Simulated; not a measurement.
# BeMgH (doublet): from Hartree-Fock to the top rungs at distance Mg2–H3 = 3.813 Å, cc-pVDZ

Aim: climb from Hartree-Fock through coupled cluster and multireference methods for BeMgH (doublet) at one geometry and basis, and see what each rung misses.

Method: cc-pVDZ, core rule «outside noble gas», up to 6 orbitals frozen; program: unnamed code, Gaussian basis.

To be run: UHF; CCSD(T) on ROHF; CCSD(T) on UHF; BCCD(T) on ROHF; CISD; CCSDT(Q) on ROHF; CCSDT(Q) on UHF; CASSCF and MRCISD+Q, 3 electrons in 3 orbitals; CASSCF and NEVPT2, 3 electrons in 3 orbitals; CASSCF and MRCISD+Q, 5 electrons in 9 orbitals; CASSCF and NEVPT2, 5 electrons in 9 orbitals; Full CI.

33 further runs of the same task are left out: 12 for a known fault of the program, 14 that didn't finish, 7 set aside as unsound or not needed.

### Step 1. What is computed

The geometry derives from a PBE0/def2-TZVP stationary point (not a proven minimum). One bond is set to the value named and the two fragments are kept rigid.

3 atoms, charge 0, spin multiplicity 2.

Atoms are counted from 1 here; the program's logs count them from 0.

No contacts short enough for the rule that draws bonds.

In the tables R marks a restricted open-shell determinant and U an unrestricted one; 'valence' is the active space of 5 electrons in 9 orbitals; 'pair' is the active space of 3 electrons in 3 orbitals; energies count from the table's Hartree-Fock row.

### Step 2. UHF

Input file in.yaml:

```yaml
crystal:
  periodic: [false, false, false]
  atoms:
    - {symbol: Be, position_ang: [0.000000, 0.000000, -2.994143]}
    - {symbol: Mg, position_ang: [0.000000, 0.000000, -0.409429]}
    - {symbol: H, position_ang: [0.000000, 0.000000, 3.403571]}
basis:
  gaussian: {orbitals: cc-pVDZ}
magnetization: {spin_polarized: true, initial_magnetization: 1}
hamiltonian: {xc: hf}
output: {orbitals: {seedname: orbitals}}
```

Launch:

```sh
$ dft run in.yaml --threads 1 --pin off --events-out ev --progress --plain --max-ram 2393MiB
```

The log of the run:

```text
Functional definition: HF
  name "HF"
  cite "Fock, Z. Phys. 61, 126 (1930) doi:10.1007/BF01340294"
  parent pbe
  exchange = exact_x
  correlation = 0
336 factors; integrals over basis functions are off by at most 8.0e-4 eV
mean field evaluation 1: about -5837.7028 eV, gradient 8.2e0 eV
mean field evaluation 2: about -5837.7222 eV, gradient 8.2e0 eV
mean field evaluation 4: about -5840.4537 eV, gradient 3.7e0 eV
mean field evaluation 8: about -5841.4760 eV, gradient 8.6e-1 eV
mean field evaluation 16: about -5841.6040 eV, gradient 1.2e-1 eV
mean field evaluation 32: about -5841.4093 eV, gradient 9.8e-1 eV
mean field evaluation 64: about -5841.0755 eV, gradient 2.2e0 eV
mean field evaluation 96: about -5838.1865 eV, gradient 5.4e0 eV
mean field evaluation 128: about -5841.1805 eV, gradient 2.0e-1 eV
mean field evaluation 160: about -5838.7643 eV, gradient 3.8e0 eV
mean field evaluation 192: about -5841.6028 eV, gradient 1.8e-1 eV
mean field evaluation 224: about -5841.0924 eV, gradient 3.1e-4 eV
mean field -5841.60482815 eV, -214.6750178524 hartree, gradient 9.6e-6 eV, S^2 1.472020; 4 other end points of the search recorded, 0 dependent functions left out
reference -5841.60482815 eV, -214.6750178524 hartree; 9, 8 occupied and 28, 29 virtual orbitals, 336 factors
Total energy: -5841.60482815 eV, -214.6750178524 hartree
```

Run time: 0.7 s. Hardware: 1 thread of AMD EPYC 7B13, shared host.

From the report: ⟨S²⟩ of the determinant 1.472 (pure doublet: 0.75). The determinant is far from a pure spin state, so its energy mixes those of several spin states (harmless only where they are near-degenerate, as at dissociation).

### Step 3. CCSD(T) on ROHF

Edit in.yaml of step 2 so:

```diff
@@ -8,4 +8,3 @@
   gaussian: {orbitals: cc-pVDZ}
-magnetization: {spin_polarized: true, initial_magnetization: 1}
-hamiltonian: {xc: hf}
-output: {orbitals: {seedname: orbitals}}
+magnetization: {spin_polarized: false, initial_magnetization: 1}
+correlation: {method: ccsd_t, electrons: outside_noble_gas}
```

Launched as before.

The log of the run (excerpt; [...] marks lines left out):

```text
Functional definition: HF
  name "HF"
  cite "Fock, Z. Phys. 61, 126 (1930) doi:10.1007/BF01340294"
  parent pbe
[...]
336 factors; integrals over basis functions are off by at most 8.0e-4 eV
[...]
mean field -5841.18078679 eV, -214.6594346198 hartree, gradient 2.6e-6 eV, S^2 0.750000; 6 other end points of the search recorded, 0 dependent functions left out
[...]
determinant -5841.18078679 eV, -214.6594346198 hartree, with singles and doubles -5843.54348110 eV, -214.7462620342 hartree
determinant -5839.74524095 eV, -214.6066792836 hartree, with singles and doubles -5842.89013900 eV, -214.7222521551 hartree
determinant -5839.61005332 eV, -214.6017112296 hartree, with singles and doubles -5842.91609891 eV, -214.7232061642 hartree
determinant -5838.26942833 eV, -214.5524441699 hartree, with singles and doubles -5841.86616917 eV, -214.6846219578 hartree
determinant -5840.48691723 eV, -214.6339353840 hartree, with singles and doubles -5843.52374245 eV, -214.7455366523 hartree
determinant -5840.48691723 eV, -214.6339353840 hartree, with singles and doubles -5843.52375633 eV, -214.7455371626 hartree
determinant -5841.18078679 eV, -214.6594346198 hartree, with singles and doubles -5843.54366384 eV, -214.7462687500 hartree
unrestricted determinant -5841.60482815 eV, -214.6750178524 hartree, S^2 1.4720
6 core orbitals not correlated: weight in the atoms' cores, before any rotation towards them, 1.000 or more for the frozen orbitals, at most 0.000 for the correlated occupied ones
reference -5841.18078679 eV, -214.6594346198 hartree; 3, 2 occupied and 28, 29 virtual orbitals, 336 factors
second order -1.56665956 eV of doubles, -0.00273018 eV of singles
cycle   1  -2.36287658 eV  change    4.7e-7 eV  update   5.2e-6
perturbative correction -0.07565255 eV, -0.0027801801 hartree
Total energy: -5843.61931592 eV, -214.7490489128 hartree
```

It took 2.3 s on 1 thread of AMD EPYC 7B13, shared host.

From the report: correlation -2.4385 eV; T1 0.029; largest double amplitude 0.21.

### Step 4. CCSD(T) on UHF

Edit in.yaml of step 3 so:

```diff
@@ -8,3 +8,3 @@
   gaussian: {orbitals: cc-pVDZ}
-magnetization: {spin_polarized: false, initial_magnetization: 1}
+magnetization: {spin_polarized: true, initial_magnetization: 1}
 correlation: {method: ccsd_t, electrons: outside_noble_gas}
```

The command is unchanged.

The log of the run (excerpt; [...] marks lines left out):

```text
Functional definition: HF
  name "HF"
  cite "Fock, Z. Phys. 61, 126 (1930) doi:10.1007/BF01340294"
  parent pbe
[...]
336 factors; integrals over basis functions are off by at most 8.0e-4 eV
[...]
mean field -5841.60482815 eV, -214.6750178524 hartree, gradient 1.9e-6 eV, S^2 1.472019; 20 other end points of the search recorded, 0 dependent functions left out
determinant -5841.60482815 eV, -214.6750178524 hartree, with singles and doubles -5843.45206111 eV, -214.7429024117 hartree
determinant -5841.48673933 eV, -214.6706781684 hartree, with singles and doubles -5843.41790201 eV, -214.7416470879 hartree
determinant -5841.09244269 eV, -214.6561880344 hartree, with singles and doubles -5842.44567241 eV, -214.7059183093 hartree
determinant -5840.76714414 eV, -214.6442335330 hartree, with singles and doubles -5842.21991579 eV, -214.6976219063 hartree
[...]
determinant -5841.48673933 eV, -214.6706781684 hartree, with singles and doubles -5843.46592263 eV, -214.7434118133 hartree
determinant -5841.18251159 eV, -214.6594980053 hartree, with singles and doubles -5843.54218839 eV, -214.7462145283 hartree
determinant -5839.80773700 eV, -214.6089759710 hartree, with singles and doubles -5842.77267288 eV, -214.7179353548 hartree
6 core orbitals not correlated: weight in the atoms' cores, before any rotation towards them, 1.000 or more for the frozen orbitals, at most 0.000 for the correlated occupied ones
reference -5841.60482815 eV, -214.6750178524 hartree; 3, 2 occupied and 28, 29 virtual orbitals, 336 factors
second order -1.01394922 eV of doubles, -0.00000000 eV of singles
cycle   1  -1.88015530 eV  change    1.3e-6 eV  update   3.1e-6
[...]
cycle   3  -1.88015295 eV  change    9.9e-7 eV  update   1.6e-6
perturbative correction -0.09664765 eV, -0.0035517358 hartree
Total energy: -5843.58162875 eV, -214.7476639348 hartree
```

It took 3.4 s on 1 thread of AMD EPYC 7B13, shared host.

From the report: ⟨S²⟩ of the determinant 1.472 (pure doublet: 0.75); correlation -1.9768 eV; T1 0.125; largest double amplitude 0.17. The determinant is far from a pure spin state, so its energy mixes those of several spin states (harmless only where they are near-degenerate, as at dissociation).

### Step 5. BCCD(T) on ROHF

Edit in.yaml of step 4 so:

```diff
@@ -8,3 +8,3 @@
   gaussian: {orbitals: cc-pVDZ}
-magnetization: {spin_polarized: true, initial_magnetization: 1}
-correlation: {method: ccsd_t, electrons: outside_noble_gas}
+magnetization: {spin_polarized: false, initial_magnetization: 1}
+correlation: {method: bccd_t, electrons: outside_noble_gas}
```

Same command.

The log of the run (excerpt; [...] marks lines left out):

```text
Functional definition: HF
  name "HF"
  cite "Fock, Z. Phys. 61, 126 (1930) doi:10.1007/BF01340294"
  parent pbe
[...]
336 factors; integrals over basis functions are off by at most 8.0e-4 eV
[...]
mean field -5841.18078679 eV, -214.6594346198 hartree, gradient 2.6e-6 eV, S^2 0.750000; 6 other end points of the search recorded, 0 dependent functions left out
[...]
determinant -5841.18078679 eV, -214.6594346198 hartree, with singles and doubles -5843.54348110 eV, -214.7462620342 hartree
determinant -5839.74524095 eV, -214.6066792836 hartree, with singles and doubles -5842.89013900 eV, -214.7222521551 hartree
determinant -5839.61005332 eV, -214.6017112296 hartree, with singles and doubles -5842.91609891 eV, -214.7232061642 hartree
determinant -5838.26942833 eV, -214.5524441699 hartree, with singles and doubles -5841.86616917 eV, -214.6846219578 hartree
determinant -5840.48691723 eV, -214.6339353840 hartree, with singles and doubles -5843.52374245 eV, -214.7455366523 hartree
determinant -5840.48691723 eV, -214.6339353840 hartree, with singles and doubles -5843.52375633 eV, -214.7455371626 hartree
determinant -5841.18078679 eV, -214.6594346198 hartree, with singles and doubles -5843.54366384 eV, -214.7462687500 hartree
unrestricted determinant -5841.60482815 eV, -214.6750178524 hartree, S^2 1.4720
6 core orbitals not correlated: weight in the atoms' cores, before any rotation towards them, 1.000 or more for the frozen orbitals, at most 0.000 for the correlated occupied ones
reference -5841.18078679 eV, -214.6594346198 hartree; 3, 2 occupied and 28, 29 virtual orbitals, 336 factors
second order -1.56665956 eV of doubles, -0.00273018 eV of singles
cycle   1  -2.36212143 eV  change    7.6e-4 eV  update   8.9e-3
[...]
cycle  15  -2.35600034 eV  change    2.9e-7 eV  update   4.3e-6
perturbative correction -0.08136544 eV, -0.0029901249 hartree
Total energy: -5843.61815257 eV, -214.7490061604 hartree
```

It took 2.5 s on 1 thread of AMD EPYC 7B13, shared host.

From the report: correlation -2.4374 eV; largest double amplitude 0.20.

### Step 6. CISD

Edit in.yaml of step 5 so:

```diff
@@ -9,2 +9,2 @@
 magnetization: {spin_polarized: false, initial_magnetization: 1}
-correlation: {method: bccd_t, electrons: outside_noble_gas}
+correlation: {active_space: {ras: {orbitals: [2, 1, 28], electrons: 5, max_holes: 2, max_particles: 2}, fixed_orbitals: true}}
```

Launched as before.

The log of the run:

```text
Functional definition: HF
  name "HF"
  cite "Fock, Z. Phys. 61, 126 (1930) doi:10.1007/BF01340294"
  parent pbe
  exchange = exact_x
  correlation = 0
336 factors; integrals over basis functions are off by at most 8.0e-4 eV
mean field evaluation 1: about -5837.5288 eV, gradient 1.0e1 eV
mean field evaluation 2: about -5837.5484 eV, gradient 1.0e1 eV
mean field evaluation 4: about -5839.7730 eV, gradient 3.3e0 eV
mean field evaluation 8: about -5840.5358 eV, gradient 5.5e0 eV
mean field evaluation 16: about -5841.1808 eV, gradient 5.2e-6 eV
mean field evaluation 32: about -5839.7452 eV, gradient 4.7e-5 eV
mean field evaluation 64: about -5837.5288 eV, gradient 1.0e1 eV
mean field -5841.18078679 eV, -214.6594346198 hartree, gradient 2.6e-6 eV, S^2 0.750000; 4 other end points of the search recorded, 0 dependent functions left out
reference -5841.18078679 eV, -214.6594346198 hartree; 9, 8 occupied and 28, 29 virtual orbitals, 336 factors
state -5843.42626434 eV, -214.7419543979 hartree
Total energy: -5843.42626434 eV, -214.7419543979 hartree
```

Wall time 0.66 s (1 thread of AMD EPYC 7B13, shared host).

From the report: 2,741 determinants.

### Step 7. CCSDT(Q) on ROHF

Edit in.yaml of step 6 so:

```diff
@@ -9,2 +9,2 @@
 magnetization: {spin_polarized: false, initial_magnetization: 1}
-correlation: {active_space: {ras: {orbitals: [2, 1, 28], electrons: 5, max_holes: 2, max_particles: 2}, fixed_orbitals: true}}
+correlation: {method: ccsdt_q, electrons: outside_noble_gas}
```

The command is unchanged.

The log of the run (excerpt; [...] marks lines left out):

```text
Functional definition: HF
  name "HF"
  cite "Fock, Z. Phys. 61, 126 (1930) doi:10.1007/BF01340294"
  parent pbe
[...]
643 factors; integrals over basis functions are off by at most 1.6e-7 eV
[...]
mean field -5841.18081290 eV, -214.6594355794 hartree, gradient 2.6e-6 eV, S^2 0.750000; 6 other end points of the search recorded, 0 dependent functions left out
[...]
determinant -5841.18081290 eV, -214.6594355794 hartree, with singles and doubles -5843.54356996 eV, -214.7462652999 hartree
determinant -5839.74523338 eV, -214.6066790051 hartree, with singles and doubles -5842.89016137 eV, -214.7222529773 hartree
determinant -5839.61004890 eV, -214.6017110672 hartree, with singles and doubles -5842.91614581 eV, -214.7232078876 hartree
determinant -5838.26942027 eV, -214.5524438739 hartree, with singles and doubles -5841.86621605 eV, -214.6846236806 hartree
determinant -5840.48690670 eV, -214.6339349969 hartree, with singles and doubles -5843.52382607 eV, -214.7455397252 hartree
determinant -5840.48690670 eV, -214.6339349969 hartree, with singles and doubles -5843.52384136 eV, -214.7455402874 hartree
determinant -5841.18081290 eV, -214.6594355794 hartree, with singles and doubles -5843.54375062 eV, -214.7462719390 hartree
unrestricted determinant -5841.60487284 eV, -214.6750194948 hartree, S^2 1.4720
6 core orbitals not correlated: weight in the atoms' cores, before any rotation towards them, 1.000 or more for the frozen orbitals, at most 0.000 for the correlated occupied ones
reference -5841.18081290 eV, -214.6594355794 hartree; 3, 2 occupied and 28, 29 virtual orbitals, 643 factors
second order -1.56672076 eV of doubles, -0.00272991 eV of singles
cycle   1  -2.01029164 eV  change   -4.4e-1 eV  update   1.0e-1
[...]
cycle  24  -2.46113589 eV  change   -4.7e-7 eV  update   6.2e-7
perturbative correction -0.00515233 eV, -0.0001893445 hartree
Total energy: -5843.64710111 eV, -214.7500699995 hartree
```

Run time: 6.5 s. Hardware: 1 thread of AMD EPYC 7B13, shared host.

From the report: correlation -2.4663 eV; T1 0.030; largest double amplitude 0.23.

### Step 8. CCSDT(Q) on UHF

Edit in.yaml of step 7 so:

```diff
@@ -8,3 +8,3 @@
   gaussian: {orbitals: cc-pVDZ}
-magnetization: {spin_polarized: false, initial_magnetization: 1}
+magnetization: {spin_polarized: true, initial_magnetization: 1}
 correlation: {method: ccsdt_q, electrons: outside_noble_gas}
```

The command is unchanged.

The log of the run (excerpt; [...] marks lines left out):

```text
Functional definition: HF
  name "HF"
  cite "Fock, Z. Phys. 61, 126 (1930) doi:10.1007/BF01340294"
  parent pbe
[...]
643 factors; integrals over basis functions are off by at most 1.6e-7 eV
[...]
mean field -5841.60487284 eV, -214.6750194948 hartree, gradient 2.5e-6 eV, S^2 1.472031; 21 other end points of the search recorded, 0 dependent functions left out
determinant -5841.60487284 eV, -214.6750194948 hartree, with singles and doubles -5843.45213431 eV, -214.7429051017 hartree
determinant -5841.48681724 eV, -214.6706810316 hartree, with singles and doubles -5843.41798300 eV, -214.7416500642 hartree
determinant -5841.09250235 eV, -214.6561902268 hartree, with singles and doubles -5842.44573623 eV, -214.7059206544 hartree
determinant -5840.76721170 eV, -214.6442360159 hartree, with singles and doubles -5842.21998691 eV, -214.6976245201 hartree
[...]
determinant -5841.48681724 eV, -214.6706810316 hartree, with singles and doubles -5843.46600223 eV, -214.7434147384 hartree
determinant -5841.18253820 eV, -214.6594989830 hartree, with singles and doubles -5843.54227740 eV, -214.7462177992 hartree
determinant -5839.80773111 eV, -214.6089757545 hartree, with singles and doubles -5842.77270148 eV, -214.7179364057 hartree
6 core orbitals not correlated: weight in the atoms' cores, before any rotation towards them, 1.000 or more for the frozen orbitals, at most 0.000 for the correlated occupied ones
reference -5841.60487284 eV, -214.6750194948 hartree; 3, 2 occupied and 28, 29 virtual orbitals, 643 factors
second order -1.01397033 eV of doubles, -0.00000000 eV of singles
cycle   1  -1.33774703 eV  change   -3.2e-1 eV  update   8.8e-2
[...]
cycle  33  -2.03301705 eV  change    9.6e-8 eV  update   8.9e-8
perturbative correction -0.00835309 eV, -0.0003069705 hartree
Total energy: -5843.64624298 eV, -214.7500384639 hartree
```

It took 9 s on 1 thread of AMD EPYC 7B13, shared host.

From the report: ⟨S²⟩ of the determinant 1.472 (pure doublet: 0.75); correlation -2.0414 eV; T1 0.152; largest double amplitude 0.22. The determinant is far from a pure spin state, so its energy mixes those of several spin states (harmless only where they are near-degenerate, as at dissociation).

### Step 9. CASSCF and MRCISD+Q, 3 electrons in 3 orbitals

Edit in.yaml of step 8 so:

```diff
@@ -8,3 +8,3 @@
   gaussian: {orbitals: cc-pVDZ}
-magnetization: {spin_polarized: true, initial_magnetization: 1}
-correlation: {method: ccsdt_q, electrons: outside_noble_gas}
+magnetization: {spin_polarized: false, initial_magnetization: 1}
+correlation: {method: fic_mrcisd_q, electrons: outside_noble_gas, active_space: {window: {electrons: 3, orbitals: 3}}}
```

Same command.

The log of the run (excerpt; [...] marks lines left out):

```text
Functional definition: HF
  name "HF"
  cite "Fock, Z. Phys. 61, 126 (1930) doi:10.1007/BF01340294"
  parent pbe
[...]
336 factors; integrals over basis functions are off by at most 8.0e-4 eV
[...]
mean field -5841.18078679 eV, -214.6594346198 hartree, gradient 2.6e-6 eV, S^2 0.750000; 4 other end points of the search recorded, 0 dependent functions left out
reference -5841.18078679 eV, -214.6594346198 hartree; 9, 8 occupied and 28, 29 virtual orbitals, 336 factors
state -5841.82922608 eV, -214.6832643242 hartree
contracted CI cycle   1: correlation 0.00000000 eV, 0.0000000000 hartree, residual 5.87e0 eV
contracted CI cycle   2: correlation -1.51053604 eV, -0.0555111757 hartree, residual 1.66e0 eV
contracted CI cycle   3: correlation -1.63892923 eV, -0.0602295383 hartree, residual 7.71e-1 eV
contracted CI cycle   4: correlation -1.66560917 eV, -0.0612100079 hartree, residual 3.35e-1 eV
contracted CI cycle   5: correlation -1.67080713 eV, -0.0614010295 hartree, residual 1.35e-1 eV
contracted CI cycle   6: correlation -1.67166946 eV, -0.0614327196 hartree, residual 6.49e-2 eV
contracted CI cycle   7: correlation -1.67187057 eV, -0.0614401101 hartree, residual 3.75e-2 eV
contracted CI cycle   8: correlation -1.67193441 eV, -0.0614424564 hartree, residual 1.98e-2 eV
contracted CI cycle   9: correlation -1.67194963 eV, -0.0614430157 hartree, residual 8.93e-3 eV
contracted CI cycle  10: correlation -1.67195218 eV, -0.0614431094 hartree, residual 3.84e-3 eV
contracted CI cycle  11: correlation -1.67195268 eV, -0.0614431277 hartree, residual 1.41e-3 eV
contracted CI cycle  12: correlation -1.67195275 eV, -0.0614431304 hartree, residual 5.16e-4 eV
state -5841.82922608 eV, -214.6832643242 hartree; corrected -5843.69259844 eV, -214.7517419957 hartree
Total energy: -5843.69259844 eV, -214.7517419957 hartree
```

Wall time 0.82 s (1 thread of AMD EPYC 7B13, shared host).

From the report: 9 determinants; active occupations 1.76, 1.00, 0.24.

### Step 10. CASSCF and NEVPT2, 3 electrons in 3 orbitals

Edit in.yaml of step 9 so:

```diff
@@ -9,2 +9,2 @@
 magnetization: {spin_polarized: false, initial_magnetization: 1}
-correlation: {method: fic_mrcisd_q, electrons: outside_noble_gas, active_space: {window: {electrons: 3, orbitals: 3}}}
+correlation: {method: sc_nevpt2, electrons: outside_noble_gas, active_space: {window: {electrons: 3, orbitals: 3}}}
```

Same command.

The log of the run:

```text
Functional definition: HF
  name "HF"
  cite "Fock, Z. Phys. 61, 126 (1930) doi:10.1007/BF01340294"
  parent pbe
  exchange = exact_x
  correlation = 0
336 factors; integrals over basis functions are off by at most 8.0e-4 eV
mean field evaluation 1: about -5837.5288 eV, gradient 1.0e1 eV
mean field evaluation 2: about -5837.5484 eV, gradient 1.0e1 eV
mean field evaluation 4: about -5839.7730 eV, gradient 3.3e0 eV
mean field evaluation 8: about -5840.5358 eV, gradient 5.5e0 eV
mean field evaluation 16: about -5841.1808 eV, gradient 5.2e-6 eV
mean field evaluation 32: about -5839.7452 eV, gradient 4.7e-5 eV
mean field evaluation 64: about -5837.5288 eV, gradient 1.0e1 eV
mean field -5841.18078679 eV, -214.6594346198 hartree, gradient 2.6e-6 eV, S^2 0.750000; 4 other end points of the search recorded, 0 dependent functions left out
reference -5841.18078679 eV, -214.6594346198 hartree; 9, 8 occupied and 28, 29 virtual orbitals, 336 factors
state -5841.82922608 eV, -214.6832643242 hartree
state -5841.82922608 eV, -214.6832643242 hartree; corrected -5842.95743292 eV, -214.7247251610 hartree
Total energy: -5842.95743292 eV, -214.7247251610 hartree
```

Wall time 0.67 s (1 thread of AMD EPYC 7B13, shared host).

From the report: 9 determinants; active occupations 1.76, 1.00, 0.24.

(Continued in part 2 of 2.)
